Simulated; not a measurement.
# TiAl: a jump of In

Aim: the barrier when In trades places with a neighbouring Al vacancy in TiAl, in a supercell of 16 host sites. The ends are relaxed and joined by a climbing-image nudged elastic band.

Computed with an electronic-structure code (DFT PBE, scalar-relativistic, plane waves, PAW, unless a step's input says otherwise).

1 further run of the same task is left out (set aside as unsound or not needed).

**1. The system as given**

It takes space group P4/mmm (No. 123, tetragonal). The conventional cell has a = 2.822 Å, b = 2.822 Å, c = 4.078 Å, α = 90.00°, β = 90.00°, γ = 90.00°. Around Ti (site symmetry 4/mmm) lie 4 Ti at 2.82 Å and 8 Al at 2.85 Å. Around Al (site symmetry 4/mmm) lie 4 Al at 2.82 Å and 8 Ti at 2.85 Å.

As a file:

```cif
data_structure
_symmetry_space_group_name_H-M 'P 1'
_symmetry_Int_Tables_number 1
_cell_length_a 2.8216
_cell_length_b 2.8216
_cell_length_c 4.0783
_cell_angle_alpha 90.000
_cell_angle_beta 90.000
_cell_angle_gamma 90.000
_cell_volume 32.47
loop_
_atom_site_label
_atom_site_type_symbol
_atom_site_fract_x
_atom_site_fract_y
_atom_site_fract_z
_atom_site_occupancy
Ti1 Ti 0.50000 0.50000 0.50000 1
Al1 Al 0.00000 0.00000 0.00000 1
```

It goes back to an entry of the Materials Project, which need not be the stable form.

It is the result of an earlier relaxation at this level (volume 16.23 Å³/atom; gap on the mesh: none (metal)).

**2. The defect cell, relaxed**

The supercell's rows are 0 2 -1; -2 0 1; 2 0 1 in vectors of the relaxed cell. Atom 9 is the In that will move.

input.yaml

```yaml
crystal:
  lattice:
    - [0.0, 5.6432814774, -4.078274214]
    - [-5.6432814774, 0.0, 4.078274214]
    - [5.6432814774, 0.0, 4.078274214]
  atoms:
    - { symbol: Ti, position: [0.25, 0.0, 0.75] }
    - { symbol: Ti, position: [0.75, 0.75, 0.5] }
    - { symbol: Ti, position: [0.25, 0.25, 0.5] }
    - { symbol: Ti, position: [0.25, 0.75, 0.0] }
    - { symbol: Ti, position: [0.75, 0.5, 0.75] }
    - { symbol: Ti, position: [0.75, 0.0, 0.25] }
    - { symbol: Ti, position: [0.25, 0.5, 0.25] }
    - { symbol: Ti, position: [0.75, 0.25, 0.0] }
    - { symbol: In, position: [0.0, 0.5, 0.5] }
    - { symbol: Al, position: [0.0, 0.75, 0.25] }
    - { symbol: Al, position: [0.0, 0.25, 0.75] }
    - { symbol: Al, position: [0.5, 0.0, 0.5] }
    - { symbol: Al, position: [0.5, 0.5, 0.0] }
    - { symbol: Al, position: [0.0, 0.0, 0.0] }
    - { symbol: Al, position: [0.5, 0.75, 0.75] }
basis:
  ecutwfc: 420
  xc_grid: 2
kpoints:
  mp_grid: { grid: [4, 4, 4], shift: [0.5, 0.5, 0.5] }
hamiltonian:
  xc: pbe
scf:
  occupations: { method: gaussian, width: 0.1 }
output:
  forces: true
  stress: false
  eigenvalues: true
  write_density: true
  write_potential: true
  elf: true
  volumetric_format: npy
relax:
  adjacent_minimum: "off"
  f_tol: 0.02
  max_steps: 60
```

Command:

```sh
dft run input.yaml --threads 4 --pin off --max-ram 10240MiB --backend cpu --events-out ev --progress --plain --runs-dir out
```

Output (excerpt; [...] marks lines left out):

```text
Warning: RAYON_NUM_THREADS=4 ignored (pool sized by the plan → 4); use --threads N
[...]
Pseudopotentials: kind: paw
Pseudopotential: Ti, paw, valence charge 12, recommended cutoff 420 eV (normal), Ti.paw
Pseudopotential: In, paw, valence charge 13, recommended cutoff 420 eV (normal), In.paw
Pseudopotential: Al, paw, valence charge 3, recommended cutoff 420 eV (normal), Al.paw
Functional definition: PBE
[...]
Crystal: 15 atoms, lattice volume = 259.759 Å³
Basis set: ecut = 420 eV, 5097 PW (Γ), exchange–correlation on 96×96×96 points (8 copies of the dense FFT grid, shifted against one another)
Bands: 79, of which v1, the nominal top of the filled ones, is band 64 counted from 1 (63 counted from 0)
[...]
k-points: 15 of 64 (time reversal used)
[...]
SCF iter   1: F=—  HF=-28823.408274 eV  |F-HF|=—  |Δ(HF+E_count)|=         —  Δρ=4.77e-3  dr2=6.24e-2  ethr=1.77e-3  ⟨swp⟩=6.0  Hψ=4839  notcnv=0
[...]
relax step   1: F+E_penalty+E_count = -28823.40029661 eV  Δ(F+E_penalty+E_count) = +0.000e0 eV  max|allowed force component| = 5.537e-1 eV/Å  Δτ_max = 0.0000 Å  (6 SCF iters, dr2 threshold 1.00e-5 eV, accepted)
[...]
relax step   3: F+E_penalty+E_count = -28823.54427732 eV  Δ(F+E_penalty+E_count) = -6.312e-2 eV  max|allowed force component| = 5.667e-2 eV/Å  Δτ_max = 0.0670 Å  (6 SCF iters, dr2 threshold 8.74e-6 eV, accepted)
[...]
relax step   4: F+E_penalty+E_count = -28823.54506902 eV  Δ(F+E_penalty+E_count) = -7.917e-4 eV  max|allowed force component| = 1.956e-2 eV/Å  Δτ_max = 0.0114 Å  (6 SCF iters, accepted)
SCF converged after 6 iterations
Free energy (F): -28823.545069 eV
[...]
```

**3. More of the same log: In on a Al site beside a Al vacancy, charge +0, atoms relaxed**

The log, continued:

```text
Internal energy: -28823.472039 eV  (E = F + TS)
E sigma→0 (E₀):  -28823.508554 eV
Entropy (-TS):   -0.073030 eV (-4.869 meV/atom)
Fermi energy:    10.955269 eV
--- Per-component energies (eV) ---
  E_band       = -1376.161320
  E_kinetic    = 2567.563446
  E_local      = -9746.885287  (includes V_loc(G=0)·N_el)
  E_nonlocal   = 500.417250
  E_hartree    = 4126.548272
  E_xc         = -1236.512490
  E_vxc        = -1252.688173  (∫ρ·V_xc dr)
  E_paw        = -15343.826998  (= ΣΔE_a)
  E_vpaw       = -1697.659267  (= ΣTr[D̂ρ^β])
  E_aug_tail   = 0.001029  (compensation charges beyond the density's cutoff)
  E_ewald      = -9690.777261
  E_smearing   = -0.073030  (= −TS)
  E_closure    = -0.000000  (closes the sum)
  Σ components = -28823.545069   (vs F -28823.545069, Δ=0.00e0)
--- Forces (eV/Å), atoms counted from 1 ---
  atom   1  Ti    -0.00633273    -0.00039276     0.00591617
  atom   2  Ti     0.00101037    -0.00304505    -0.00191043
  atom   3  Ti     0.00633273    -0.00039276    -0.00591617
  atom   4  Ti     0.00633273    -0.00039276     0.00591617
  atom   5  Ti    -0.00101037    -0.00304505    -0.00191043
  atom   6  Ti    -0.00101037    -0.00304505     0.00191043
  atom   7  Ti    -0.00633273    -0.00039276    -0.00591617
  atom   8  Ti     0.00101037    -0.00304505     0.00191043
  atom   9  In     0.00000000     0.01956074     0.00000000
  atom  10  Al    -0.00035353    -0.00637821     0.00000000
  atom  11  Al     0.00035353    -0.00637821    -0.00000000
  atom  12  Al    -0.00639883    -0.00771977    -0.00000000
  atom  13  Al     0.00639883    -0.00771977     0.00000000
  atom  14  Al     0.00000000     0.01229628     0.00000000
  atom  15  Al     0.00000000     0.01009571     0.00000000
  max |Σ_I F_I| component: 5.51e-6 eV/Å
--- Band table (eV; the first three rows and the last of 15) ---
  k-point 0: bands = ["-45.7017", "-45.6765", "-45.6678", "-45.6573", "-45.6431", "-45.6335", "-45.6231", "-45.5998", "-22.1415", "-22.1024", "-22.0942", "-22.0878", "-22.0873", "-22.0737", "-22.0626", "-22.0587", "-22.0475", "-22.0429", "-22.0407", "-22.0366", "-22.0169", "-22.0058", "-21.9367", "-21.8958", "-21.8784", "-21.8342", "-21.7427", "-21.7223", "-21.7154", "-21.6970", "-21.6666", "-21.6348", "-3.2938", "-3.2753", "-3.2577", "-3.2575", "-3.2003", "2.4841", "4.3191", "4.3454", "5.1786", "6.1148", "6.3674", "7.2147", "7.2638", "7.6308", "7.8014", "8.3184", "8.7207", "8.8093", "9.0909", "9.1251", "9.3593", "9.5176", "9.5462", "9.7108", "9.9935", "10.2502", "10.3120", "10.5468", "10.8054", "10.8189", "10.9719", "11.0433", "11.0952", "11.1723", "11.3147", "11.5612", "11.8349", "11.9630", "11.9820", "12.0818", "12.0889", "12.1802", "12.4444", "12.4798", "12.7178", "12.8604", "12.9514"]
  k-point 1: bands = ["-45.6910", "-45.6901", "-45.6661", "-45.6635", "-45.6373", "-45.6345", "-45.6107", "-45.6097", "-22.1136", "-22.1132", "-22.0977", "-22.0965", "-22.0871", "-22.0851", "-22.0730", "-22.0707", "-22.0437", "-22.0409", "-22.0217", "-22.0206", "-22.0066", "-22.0033", "-21.9523", "-21.9494", "-21.8172", "-21.8165", "-21.7707", "-21.7691", "-21.6784", "-21.6773", "-21.6595", "-21.6585", "-3.2940", "-3.2752", "-3.2581", "-3.2575", "-3.2002", "3.0809", "3.4690", "4.2098", "4.9327", "6.1526", "6.6428", "7.1943", "7.7514", "8.0602", "8.1366", "8.4161", "8.4373", "8.8350", "8.8973", "9.0965", "9.1537", "9.2811", "9.3735", "9.7940", "9.9973", "10.1785", "10.2607", "10.4816", "10.5386", "10.7425", "10.7982", "11.0064", "11.2432", "11.2778", "11.3262", "11.4418", "11.6249", "12.0514", "12.1287", "12.3566", "12.4102", "12.5728", "12.6337", "12.6775", "12.7222", "12.7540", "12.8355"]
  k-point 2: bands = ["-45.7014", "-45.6791", "-45.6630", "-45.6593", "-45.6411", "-45.6381", "-45.6207", "-45.6001", "-22.1414", "-22.1022", "-22.0961", "-22.0868", "-22.0818", "-22.0782", "-22.0625", "-22.0544", "-22.0489", "-22.0441", "-22.0421", "-22.0391", "-22.0192", "-22.0062", "-21.9299", "-21.8908", "-21.8801", "-21.8412", "-21.7429", "-21.7244", "-21.7129", "-21.6963", "-21.6659", "-21.6353", "-3.2939", "-3.2749", "-3.2580", "-3.2575", "-3.2002", "2.4922", "4.1466", "4.5004", "5.2347", "6.0235", "6.3731", "7.2297", "7.2954", "7.5901", "7.8270", "8.3419", "8.7234", "8.8421", "9.0758", "9.1953", "9.3746", "9.4904", "9.5699", "9.6362", "10.0492", "10.1979", "10.3191", "10.5352", "10.6895", "10.8534", "10.9482", "10.9677", "11.1157", "11.2511", "11.3123", "11.6893", "11.7334", "11.8900", "12.0298", "12.0717", "12.1286", "12.2022", "12.3599", "12.4661", "12.7506", "12.8908", "12.9734"]
  k-point 14: bands = ["-45.7093", "-45.6626", "-45.6554", "-45.6505", "-45.6489", "-45.6482", "-45.6363", "-45.5917", "-22.1514", "-22.1465", "-22.1222", "-22.0845", "-22.0834", "-22.0615", "-22.0614", "-22.0570", "-22.0550", "-22.0515", "-22.0451", "-22.0068", "-21.9249", "-21.9141", "-21.9129", "-21.9097", "-21.8683", "-21.8631", "-21.8572", "-21.8444", "-21.6723", "-21.6716", "-21.6341", "-21.6239", "-3.2942", "-3.2749", "-3.2587", "-3.2576", "-3.2005", "3.1078", "4.2519", "4.2997", "4.5666", "5.2176", "6.0591", "6.3420", "7.8536", "7.9053", "7.9465", "8.5192", "9.1209", "9.1590", "9.4888", "9.5356", "9.6134", "9.6654", "9.7483", "10.1561", "10.1928", "10.2069", "10.4649", "10.4674", "10.4938", "10.6383", "10.6645", "10.9404", "11.1578", "11.2432", "11.3292", "11.7735", "11.8027", "11.8189", "11.9050", "11.9842", "12.3734", "12.5112", "12.5429", "12.5475", "12.6617", "12.7007", "12.7107"]
--- Relaxed structure (4 steps of the walk, 4 accepted, 0 SCFs on fresh bases) ---
  F+E_penalty+E_count = -28823.54506902 eV   max|allowed force component| = 1.956e-2 eV/Å
  atoms:
    - { symbol: Ti, position: [0.2535679850306016, 0.011704618764526914, 0.7589275274413874] }
    - { symbol: Ti, position: [0.7479042187080543, 0.7570890817815854, 0.5023638284537373] }
    - { symbol: Ti, position: [0.2535679850306016, 0.2418633662660747, 0.49464045758921404] }
    - { symbol: Ti, position: [0.2535679850306016, 0.7589275274413874, 0.011704618764526914] }
    - { symbol: Ti, position: [0.7479042187080543, 0.5023638284537373, 0.7570890817815854] }
    - { symbol: Ti, position: [0.7479042187080543, -0.009184863073531113, 0.24554039025431712] }
    - { symbol: Ti, position: [0.2535679850306016, 0.49464045758921404, 0.2418633662660747] }
    - { symbol: Ti, position: [0.7479042187080543, 0.24554039025431712, -0.009184863073531113] }
    - { symbol: In, position: [-0.012097818892757685, 0.4939510905536211, 0.4939510905536211] }
    - { symbol: Al, position: [0.0010938418628167984, 0.7518403511793055, 0.24925349068351121] }
    - { symbol: Al, position: [0.0010938418628167984, 0.24925349068351121, 0.7518403511793055] }
    - { symbol: Al, position: [0.5007167173096577, 0.0002034629724592119, 0.5005132543371985] }
    - { symbol: Al, position: [0.5007167173096577, 0.5005132543371985, 0.0002034629724592119] }
    - { symbol: Al, position: [0.0016732360072189523, 0.0008366180036094762, 0.000836618003609476] }
    - { symbol: Al, position: [0.5009146495859649, 0.7504573247929824, 0.7504573247929824] }
```

Wall time 53 s (4 threads of Arm Neoverse V1, shared host); peak memory 0.87 GiB.

Step by step:

```
step  energy from step 1 (eV/cell)  largest force component (eV/Å)
   1                        0.0000                          0.5537
   2                       -0.0809                          0.3740
   3                       -0.1440                          0.0567
   4                       -0.1448                          0.0196
```

Step 1 is the start.

The largest move, 0.07 Å, is shared by several atoms, Ti1 among them.

The maps below use the cell's axes, with the origin moved to put the defect at the centre.

Density in a lattice plane of the grid's cell (edges 6.96 and 6.96 Å, at 0.494 of the third edge), which holds Ti and In and Al.

Ten even steps from '0' (0.07 e/Å³) to '9' (11.49 e/Å³):
```
000000000000000000000000
000000000000000000000000
000000121000000000000000
000003664100000000000000
000026873000000000000000
000025641000000000000000
000011100000000000000000
000000000000111000000000
000000000013553100000000
000000000026973000000000
000000000036741000000000
000000000012210000000000
000000000000000000011000
000000000000000002564100
000000000000000015885100
000000000000000025762000
000000000000000012210000
000000000000000000000000
000000000000000000000000
000000000000000000000000
```
Columns run along the first of these edges and rows up along the second, over one cell in 24 and 20 even steps from the bottom left corner. Atoms in the plane (fractional): Ti at (0.26, 0.76), Ti at (0.77, 0.24), In at (0.50, 0.49), Al at (0.02, 0.00).

ELF in the same plane.

Values, 12 rows by 12 columns:
```
0.07 0.52 0.46 0.20 0.15 0.16 0.48 0.55 0.51 0.54 0.58 0.20
0.67 0.48 0.17 0.63 0.55 0.13 0.46 0.50 0.40 0.40 0.45 0.55
0.60 0.21 0.61 0.06 0.61 0.16 0.50 0.48 0.37 0.33 0.37 0.51
0.53 0.17 0.47 0.62 0.24 0.33 0.31 0.26 0.29 0.35 0.33 0.40
0.60 0.28 0.12 0.15 0.35 0.28 0.15 0.19 0.24 0.42 0.39 0.46
0.69 0.49 0.28 0.41 0.32 0.15 0.00 0.11 0.27 0.49 0.48 0.57
0.45 0.26 0.16 0.35 0.28 0.18 0.10 0.25 0.35 0.21 0.17 0.21
0.28 0.19 0.14 0.31 0.32 0.26 0.28 0.36 0.13 0.55 0.54 0.13
0.47 0.47 0.35 0.35 0.39 0.45 0.51 0.26 0.52 0.13 0.55 0.18
0.73 0.65 0.55 0.43 0.34 0.38 0.47 0.19 0.46 0.60 0.39 0.29
0.22 0.17 0.60 0.54 0.41 0.40 0.48 0.23 0.11 0.16 0.31 0.65
0.28 0.04 0.67 0.60 0.50 0.46 0.54 0.51 0.49 0.57 0.67 0.25
```
Columns run along the first of these edges and rows up along the second, over one cell in 12 and 12 even steps from the bottom left corner. Atoms in the plane (fractional): Ti at (0.26, 0.76), Ti at (0.77, 0.24), In at (0.50, 0.49), Al at (0.02, 0.00).

Both are smooth fields of the valence electrons: close to the nuclei they are not physical.

Outside the cores ELF peaks at 0.81 beside Al, off the lines to its neighbours, 1.2 Å from Al; 0.71 on the Al–Al line, 1.3 Å from Al; 0.50 between the atoms, 1.6 Å from In.

**4. Changing settings: ecutwfc 25.7 Ry**

input.yaml

```yaml
crystal:
  lattice:
    - [0.0, 5.6432814774, -4.078274214]
    - [-5.6432814774, 0.0, 4.078274214]
    - [5.6432814774, 0.0, 4.078274214]
  atoms:
    - { symbol: Ti, position: [0.253567985, 0.0117046188, 0.7589275274] }
    - { symbol: Ti, position: [0.7479042187, 0.7570890818, 0.5023638285] }
    - { symbol: Ti, position: [0.253567985, 0.2418633663, 0.4946404576] }
    - { symbol: Ti, position: [0.253567985, 0.7589275274, 0.0117046188] }
    - { symbol: Ti, position: [0.7479042187, 0.5023638285, 0.7570890818] }
    - { symbol: Ti, position: [0.7479042187, -0.0091848631, 0.2455403903] }
    - { symbol: Ti, position: [0.253567985, 0.4946404576, 0.2418633663] }
    - { symbol: Ti, position: [0.7479042187, 0.2455403903, -0.0091848631] }
    - { symbol: In, position: [-0.0120978189, 0.4939510906, 0.4939510906] }
    - { symbol: Al, position: [0.0010938419, 0.7518403512, 0.2492534907] }
    - { symbol: Al, position: [0.0010938419, 0.2492534907, 0.7518403512] }
    - { symbol: Al, position: [0.5007167173, 0.000203463, 0.5005132543] }
    - { symbol: Al, position: [0.5007167173, 0.5005132543, 0.000203463] }
    - { symbol: Al, position: [0.001673236, 0.000836618, 0.000836618] }
    - { symbol: Al, position: [0.5009146496, 0.7504573248, 0.7504573248] }
basis:
  ecutwfc: "25.7 Ry"
  xc_grid: 2
kpoints:
  mp_grid: { grid: [4, 4, 4], shift: [0.5, 0.5, 0.5] }
hamiltonian:
  xc: pbe
scf:
  occupations: { method: gaussian, width: 0.1 }
output:
  forces: true
  eigenvalues: true
```

Command:

```sh
dft run input.yaml --threads 4 --pin off --max-ram 10240MiB --backend cpu --events-out ev --progress --plain --runs-dir out
```

Output (excerpt; [...] marks lines left out):

```text
Warning: basis.ecutwfc = 349.6663132609458 eV is below the records' recommended 420 eV, and the density's cutoff is lower with it unless basis.ecutrho_ratio is high enough to keep the records' density cutoff: compare with a run at a higher cutoff
Warning: RAYON_NUM_THREADS=4 ignored (pool sized by the plan → 4); use --threads N
[...]
Pseudopotentials: kind: paw
Pseudopotential: Ti, paw, valence charge 12, recommended cutoff 420 eV (normal), Ti.paw
Pseudopotential: In, paw, valence charge 13, recommended cutoff 420 eV (normal), In.paw
[...]
E sigma→0 (E₀):  -28823.392511 eV
Entropy (-TS):   -0.073018 eV (-4.868 meV/atom)
Fermi energy:    10.955081 eV
[...]
--- Forces (eV/Å), atoms counted from 1 ---
  atom   1  Ti    -0.00775267    -0.00005618     0.01008735
  atom   2  Ti    -0.00025802    -0.00369269     0.00175447
  atom   3  Ti     0.00775267    -0.00005618    -0.01008735
  atom   4  Ti     0.00775267    -0.00005618     0.01008735
  atom   5  Ti     0.00025802    -0.00369269     0.00175447
  atom   6  Ti     0.00025802    -0.00369269    -0.00175447
  atom   7  Ti    -0.00775267    -0.00005618    -0.01008735
  atom   8  Ti    -0.00025802    -0.00369269    -0.00175447
[...]
--- Band table (eV; the first three rows and the last of 15) ---
[...]
```

It took 7.9 s on 4 threads of Arm Neoverse V1, shared host; peak memory 0.72 GiB.

```
    run     ending  energy change  gap (eV)  force (eV/Å)  cycles   time
 step 2  converged              0      0.00          0.02       -   53 s
variant  converged  +7.7 meV/atom      0.00          0.02       8  7.9 s
```

Changing the cutoff moves the energy by +7.7 meV/atom. The lower cutoff gives the higher energy: the smaller basis describes the state less well. The log warns that the cutoff is under what these potentials recommend, so the shift is basis error. The variant is not converged in its settings.

**5. Relaxing the second end**

In now sits on the site that was empty.

input.yaml: that of step 2 with these lines changed.

```diff
@@ -14,3 +14,3 @@
     - { symbol: Ti, position: [0.75, 0.25, 0.0] }
-    - { symbol: In, position: [0.0, 0.5, 0.5] }
+    - { symbol: In, position: [-0.5, 0.25, 0.25] }
     - { symbol: Al, position: [0.0, 0.75, 0.25] }
```

Command:

```sh
dft run input.yaml --threads 4 --pin off --max-ram 10240MiB --backend cpu --events-out ev --progress --plain --runs-dir out
```

Output (excerpt; [...] marks lines left out):

```text
Warning: RAYON_NUM_THREADS=4 ignored (pool sized by the plan → 4); use --threads N
[...]
Pseudopotentials: kind: paw
Pseudopotential: Ti, paw, valence charge 12, recommended cutoff 420 eV (normal), Ti.paw
Pseudopotential: In, paw, valence charge 13, recommended cutoff 420 eV (normal), In.paw
Pseudopotential: Al, paw, valence charge 3, recommended cutoff 420 eV (normal), Al.paw
Functional definition: PBE
[...]
Crystal: 15 atoms, lattice volume = 259.759 Å³
[...]
relax step   3: F+E_penalty+E_count = -28823.54427727 eV  Δ(F+E_penalty+E_count) = -6.312e-2 eV  max|allowed force component| = 5.667e-2 eV/Å  Δτ_max = 0.0670 Å  (6 SCF iters, dr2 threshold 8.74e-6 eV, accepted)
[...]
relax step   4: F+E_penalty+E_count = -28823.54506900 eV  Δ(F+E_penalty+E_count) = -7.917e-4 eV  max|allowed force component| = 1.956e-2 eV/Å  Δτ_max = 0.0114 Å  (6 SCF iters, accepted)
SCF converged after 6 iterations
Free energy (F): -28823.545069 eV
[...]
E sigma→0 (E₀):  -28823.508554 eV
Entropy (-TS):   -0.073030 eV (-4.869 meV/atom)
Fermi energy:    10.955269 eV
[...]
```

[end of part 1 of 2]
